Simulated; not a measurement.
# N: single points about a listed cell, part 2 of 2

Aim: see how energy, forces, stress and gap of N answer to swapped elements, distortions that keep the symmetry, other functionals. Nothing is relaxed unless a step says so.

DFT PBE, scalar-relativistic, plane waves, PAW. Earlier steps stand in the parts before.

### 6 Another functional, on a distorted cell: PBEsol

Against the listed cell: strain xx, yy, zz, yz, xz, xy = -2.1, -2.1, +3.9, +0.0, +0.0, +0.0 %; atoms moved by 0.03 Å root mean square, at most 0.03 Å.

The input, input.yaml:

```yaml
crystal:
  lattice:
    - [3.9991951623, 0.0, 0.0]
    - [0.0, 3.9991951623, 0.0]
    - [0.0, 0.0, 5.5555799677]
  atoms:
    - { symbol: "N", position: [0.8990810566, 0.8990810566, 0.0] }
    - { symbol: "N", position: [0.6009189434, 0.3990810566, 0.5] }
    - { symbol: "N", position: [0.1009189434, 0.1009189434, 0.0] }
    - { symbol: "N", position: [0.3990810566, 0.6009189434, 0.5] }
basis:
  ecutwfc: 420
kpoints:
  mp_grid: { grid: [6, 6, 4] }
hamiltonian:
  xc: pbesol
scf:
  occupations: { method: gaussian, width: 0.02 }
output:
  forces: true
  stress: true
  eigenvalues: true
  populations: true
  write_density: true
  write_potential: true
  elf: true
  volumetric_format: npy
```

On the command line:

```console
> dft run input.yaml --threads 1 --pin off --max-ram 1331MiB --backend cpu --events-out ev --progress --plain --runs-dir out
```

Output, cut to the lines that bear on the results:

```text
Warning: RAYON_NUM_THREADS=1 ignored (pool sized by the plan → 1); use --threads N
[...]
Pseudopotentials: kind: paw
Pseudopotential: N, paw, valence charge 5, recommended cutoff 420 eV (normal), N.paw
Functional definition: PBEsol
[...]
Crystal: 4 atoms, lattice volume = 88.854 Å³
Basis set: ecut = 420 eV, 1739 PW (Γ), exchange–correlation on 54×54×80 points (8 copies of the dense FFT grid, shifted against one another)
Bands: 14, of which v1, the nominal top of the filled ones, is band 10 counted from 1 (9 counted from 0)
Symmetry: 16 space group operations
Space group: P42/mnm (ITA 136), of the structure as read, at distance tolerance 4.5e-5 Å
k-points: 30 of 144
[...]
SCF iter   1: F=—  HF=-1513.679194 eV  |F-HF|=—  |Δ(HF+E_count)|=         —  Δρ=6.86e-3  dr2=3.73e-2  ethr=1.77e-3  ⟨swp⟩=5.4  Hψ=2337  notcnv=0
[...]
SCF converged after 6 iterations
Free energy (F): -1513.676331 eV
[...]
E sigma→0 (E₀):  -1513.676331 eV
Fermi energy:    -2.125261 eV
[...]
--- Forces (eV/Å), atoms counted from 1 ---
  atom   1  N      3.64867385     3.64867385     0.00000000
  atom   2  N     -3.64867385     3.64867385     0.00000000
  atom   3  N     -3.64867385    -3.64867385     0.00000000
  atom   4  N      3.64867385    -3.64867385     0.00000000
[...]
--- Stress (GPa, compression-positive) ---
      -10.231881       0.000000       0.000000
        0.000000     -10.231881       0.000000
        0.000000       0.000000       0.313227
  P = ⅓ Tr σ = -6.7168 GPa (-67.168 kbar)
--- Band table (eV; the first three rows and the last of 30) ---
  k-point 0: bands = ["-23.0349", "-22.9667", "-8.9590", "-8.9590", "-7.1827", "-6.5084", "-6.5084", "-6.4576", "-6.3777", "-5.6754", "1.0947", "1.8137", "2.3221", "2.3221"]
[...]
--- Löwdin populations: 4 sites ---
  site symbol       q [e]
     0      N      4.9193
     1      N      4.9193
     2      N      4.9193
     3      N      4.9193
  spilling = 0.016143 (of n_electrons = 20.000000)
```

Wall time 6 s (1 thread of an x86-64 CPU, shared host); peak memory 0.34 GiB.

By site:

| atom | Löwdin electrons |
| --- | --- |
| N1 | 4.92 |
| N2 | 4.92 |
| N3 | 4.92 |
| N4 | 4.92 |

The Löwdin counts miss 0.32 of the 20 electrons, which the atomic orbitals do not span, so they are no charges.

Density in a lattice plane of the grid's cell (edges 4.00 and 4.00 Å, at 0.000 of the third edge), which holds N.

Values in e/Å³, 12 rows by 12 columns:
```
3.50 1.83 0.83 0.31 0.11 0.03 0.03 0.08 0.36 1.45 3.31 3.80
2.07 0.83 0.30 0.11 0.04 0.02 0.02 0.08 0.34 1.31 3.43 3.31
0.79 0.31 0.11 0.04 0.02 0.01 0.01 0.05 0.18 0.57 1.31 1.45
0.23 0.11 0.04 0.02 0.01 0.00 0.01 0.02 0.07 0.18 0.34 0.36
0.06 0.03 0.02 0.01 0.00 0.00 0.00 0.01 0.02 0.05 0.08 0.08
0.03 0.03 0.02 0.01 0.01 0.00 0.00 0.00 0.01 0.01 0.02 0.03
0.06 0.08 0.08 0.05 0.02 0.01 0.00 0.00 0.00 0.01 0.02 0.03
0.23 0.36 0.34 0.18 0.07 0.02 0.01 0.00 0.01 0.02 0.04 0.11
0.79 1.45 1.31 0.57 0.18 0.05 0.01 0.01 0.02 0.04 0.11 0.31
2.07 3.31 3.43 1.31 0.34 0.08 0.02 0.02 0.04 0.11 0.30 0.83
3.50 3.80 3.31 1.45 0.36 0.08 0.03 0.03 0.11 0.31 0.83 1.83
4.16 3.50 2.07 0.79 0.23 0.06 0.03 0.06 0.23 0.79 2.07 3.50
```
Columns run along the first of these edges and rows up along the second, over one cell in 12 and 12 even steps from the bottom left corner. Atoms in the plane (fractional): N at (0.90, 0.90), N at (0.10, 0.10).

ELF in the same plane.

Values, 12 rows by 12 columns:
```
0.64 0.79 0.70 0.62 0.45 0.08 0.01 0.48 0.88 0.90 0.52 0.13
0.64 0.70 0.56 0.40 0.19 0.02 0.01 0.60 0.93 0.95 0.84 0.52
0.81 0.62 0.40 0.20 0.05 0.00 0.02 0.58 0.92 0.96 0.95 0.90
0.75 0.45 0.19 0.05 0.01 0.00 0.01 0.37 0.81 0.92 0.93 0.88
0.25 0.08 0.02 0.00 0.00 0.00 0.00 0.08 0.37 0.58 0.60 0.48
0.02 0.01 0.01 0.02 0.01 0.00 0.00 0.00 0.01 0.02 0.01 0.01
0.25 0.48 0.60 0.58 0.37 0.08 0.00 0.00 0.00 0.00 0.02 0.08
0.75 0.88 0.93 0.92 0.81 0.37 0.01 0.00 0.01 0.05 0.19 0.45
0.81 0.90 0.95 0.96 0.92 0.58 0.02 0.00 0.05 0.20 0.40 0.62
0.64 0.52 0.84 0.95 0.93 0.60 0.01 0.02 0.19 0.40 0.56 0.70
0.64 0.13 0.52 0.90 0.88 0.48 0.01 0.08 0.45 0.62 0.70 0.79
0.84 0.64 0.64 0.81 0.75 0.25 0.02 0.25 0.75 0.81 0.64 0.64
```
Columns run along the first of these edges and rows up along the second, over one cell in 12 and 12 even steps from the bottom left corner. Atoms in the plane (fractional): N at (0.90, 0.90), N at (0.10, 0.10).

Both are smooth fields of the valence electrons: close to the nuclei they are not physical.

The highest ELF values outside the cores: 0.96 beside N, off the lines to its neighbours, 0.8 Å from N; 0.84 between the atoms, 0.6 Å from N.

### 7 One element swapped, cell strained: N → As, first probe

Against the listed cell: As takes all sites of N, and lengths are scaled by 1.406 as a first guess of the size; strain xx, yy, zz, yz, xz, xy = -1.2, -1.2, +0.3, +0.0, +0.0, +0.0 %; atoms moved by 0.25 Å root mean square, at most 0.25 Å.

The input, input.yaml:

```yaml
crystal:
  lattice:
    - [5.6740460824, 0.0, 0.0]
    - [0.0, 5.6740460824, 0.0]
    - [0.0, 0.0, 7.5398701748]
  atoms:
    - { symbol: As, position: [0.8609906719, 0.8609906719, 0.0] }
    - { symbol: As, position: [0.6390093281, 0.3609906719, 0.5] }
    - { symbol: As, position: [0.1390093281, 0.1390093281, 0.0] }
    - { symbol: As, position: [0.3609906719, 0.6390093281, 0.5] }
basis:
  ecutwfc: 420
kpoints:
  mp_grid: { grid: [4, 4, 4] }
hamiltonian:
  xc: pbe
scf:
  occupations: { method: gaussian, width: 0.1 }
output:
  forces: true
  stress: true
  eigenvalues: true
```

On the command line:

```console
> dft run input.yaml --threads 1 --pin off --max-ram 1331MiB --backend cpu --events-out ev --progress --plain --runs-dir out
```

Output, cut to the lines that bear on the results:

```text
Warning: RAYON_NUM_THREADS=1 ignored (pool sized by the plan → 1); use --threads N
[...]
[... 1 set-up line as earlier in the session ...]
Pseudopotential: As, paw, valence charge 15, recommended cutoff 420 eV (normal), As.paw
[... 1 set-up line as earlier in the session ...]
[...]
Crystal: 4 atoms, lattice volume = 242.745 Å³
Basis set: ecut = 420 eV, 4757 PW (Γ), exchange–correlation on 80×80×108 points (8 copies of the dense FFT grid, shifted against one another)
Bands: 36, of which v1, the nominal top of the filled ones, is band 30 counted from 1 (29 counted from 0)
[... 1 set-up line as earlier in the session ...]
Space group: P42/mnm (ITA 136), of the structure as read, at distance tolerance 6.2e-5 Å
k-points: 18 of 64
[...]
SCF iter   1: F=—  HF=-19420.993505 eV  |F-HF|=—  |Δ(HF+E_count)|=         —  Δρ=9.64e-4  dr2=3.03e-3  ethr=1.77e-3  ⟨swp⟩=5.8  Hψ=2490  notcnv=0
[...]
SCF iter   7: F=-19420.993536 eV  HF=-19420.993536 eV  |F-HF|=6.27e-9  |Δ(HF+E_count)|=   2.29e-7  Δρ=1.56e-6  dr2=9.88e-9  ethr=1.67e-10  ⟨swp⟩=9.4  Hψ=2972  notcnv=0
[...]
SCF converged after 7 iterations
Free energy (F): -19420.993536 eV
[...]
E sigma→0 (E₀):  -19420.993536 eV
Fermi energy:    -0.013233 eV
[...]
--- Forces (eV/Å), atoms counted from 1 ---
  atom   1  As     1.50945013     1.50945013     0.00000000
  atom   2  As    -1.50945013     1.50945013     0.00000000
  atom   3  As    -1.50945013    -1.50945013    -0.00000000
  atom   4  As     1.50945013    -1.50945013    -0.00000000
[...]
--- Stress (GPa, compression-positive) ---
       -3.479936      -0.000000      -0.000000
       -0.000000      -3.479936       0.000000
       -0.000000       0.000000      -0.177330
  P = ⅓ Tr σ = -2.3791 GPa (-23.791 kbar)
--- Band table (eV; the first three rows and the last of 18) ---
[...]
```

Run time: 14 s. Hardware: 1 thread of an x86-64 CPU, shared host; peak memory 0.48 GiB.

### 8 Substitution of an element, cell strained: N → As

input.yaml: that of step 7 with these lines changed.

```diff
@@ -13,3 +13,3 @@
 kpoints:
-  mp_grid: { grid: [4, 4, 4] }
+  mp_grid: { grid: [6, 6, 4] }
 hamiltonian:
@@ -17,3 +17,3 @@
 scf:
-  occupations: { method: gaussian, width: 0.1 }
+  occupations: { method: gaussian, width: 0.02 }
 output:
@@ -22 +22,2 @@
   eigenvalues: true
+  populations: true
```

On the command line:

```console
> dft run input.yaml --threads 1 --pin off --max-ram 1331MiB --backend cpu --events-out ev --progress --plain --runs-dir out
```

Output, cut to the lines that bear on the results:

```text
Warning: RAYON_NUM_THREADS=1 ignored (pool sized by the plan → 1); use --threads N
[...]
[... 3 set-up lines as earlier in the session ...]
[...]
Crystal: 4 atoms, lattice volume = 242.745 Å³
Basis set: ecut = 420 eV, 4757 PW (Γ), exchange–correlation on 80×80×108 points (8 copies of the dense FFT grid, shifted against one another)
Bands: 36, of which v1, the nominal top of the filled ones, is band 30 counted from 1 (29 counted from 0)
[... 2 set-up lines as earlier in the session ...]
k-points: 30 of 144
[...]
SCF iter   1: F=—  HF=-19420.993859 eV  |F-HF|=—  |Δ(HF+E_count)|=         —  Δρ=9.63e-4  dr2=3.01e-3  ethr=1.77e-3  ⟨swp⟩=6.7  Hψ=4251  notcnv=0
[...]
SCF iter   7: F=-19420.993897 eV  HF=-19420.993897 eV  |F-HF|=6.18e-9  |Δ(HF+E_count)|=   2.33e-7  Δρ=1.56e-6  dr2=9.75e-9  ethr=1.67e-10  ⟨swp⟩=9.2  Hψ=4833  notcnv=0
[...]
SCF converged after 7 iterations
Free energy (F): -19420.993897 eV
[...]
E sigma→0 (E₀):  -19420.993897 eV
Fermi energy:    -0.013357 eV
[...]
--- Forces (eV/Å), atoms counted from 1 ---
  atom   1  As     1.50787232     1.50787232     0.00000000
  atom   2  As    -1.50787232     1.50787232     0.00000000
  atom   3  As    -1.50787232    -1.50787232    -0.00000000
  atom   4  As     1.50787232    -1.50787232    -0.00000000
[...]
--- Stress (GPa, compression-positive) ---
       -3.479624      -0.000000      -0.000000
       -0.000000      -3.479624       0.000000
       -0.000000       0.000000      -0.178555
  P = ⅓ Tr σ = -2.3793 GPa (-23.793 kbar)
--- Band table (eV; the first three rows and the last of 30) ---
[...]
--- Löwdin populations: 4 sites ---
  site symbol       q [e]
     0     As     14.9599
     1     As     14.9599
     2     As     14.9599
     3     As     14.9599
  spilling = 0.002673 (of n_electrons = 60.000000)
```

Run time: 30 s. Hardware: 1 thread of an x86-64 CPU, shared host; peak memory 0.53 GiB.

By site:

| atom | Löwdin electrons |
| --- | --- |
| As1 | 14.96 |
| As2 | 14.96 |
| As3 | 14.96 |
| As4 | 14.96 |

The Löwdin counts miss 0.16 of the 60 electrons, which the atomic orbitals do not span, so they are no charges.

### 9 Summary of results

What follows sums up all 2 parts.

| step | case | energy (meV/atom) | pressure (GPa) | largest force (eV/Å) | gap on the mesh (eV) |
| --- | --- | --- | --- | --- | --- |
| 2 | a distortion that keeps the symmetry | +0.0 | -19.3 | 14.39 | 5.11 |
| 3 | a distortion that keeps the symmetry | -899.7 | -5.3 | 4.28 | 6.38 |
| 5 | one element swapped, cell strained: N → Bi | n/a | 26.9 | 57.68 | 2.13 |
| 6 | another functional, on a distorted cell: PBEsol | n/a | -6.7 | 5.16 | 6.44 |
| 8 | substitution of an element, cell strained: N → As | n/a | -2.4 | 2.13 | 1.23 |

Energies are counted from step 2, with the smearing taken to zero. Other atoms or functionals have another zero of energy (n/a). 

Among the distorted cells of the listed formula and level the largest force, 14.39 eV/Å, comes in step 2, shared by 4 atoms. Among the distorted cells of the listed formula and level the gap runs from 5.11 eV to 6.38 eV. Spin-orbit coupling is left out, which matters for the bands of Bi. Where forces pass 15 eV/Å atoms stand far too close, the PAW spheres overlap strongly and those numbers are rough.

These are semilocal Kohn-Sham gaps, which aren't the measured quantity. Such gaps usually fall short of the measured ones; spin-orbit coupling, left out here, narrows gaps with Bi, so the two errors partly cancel.
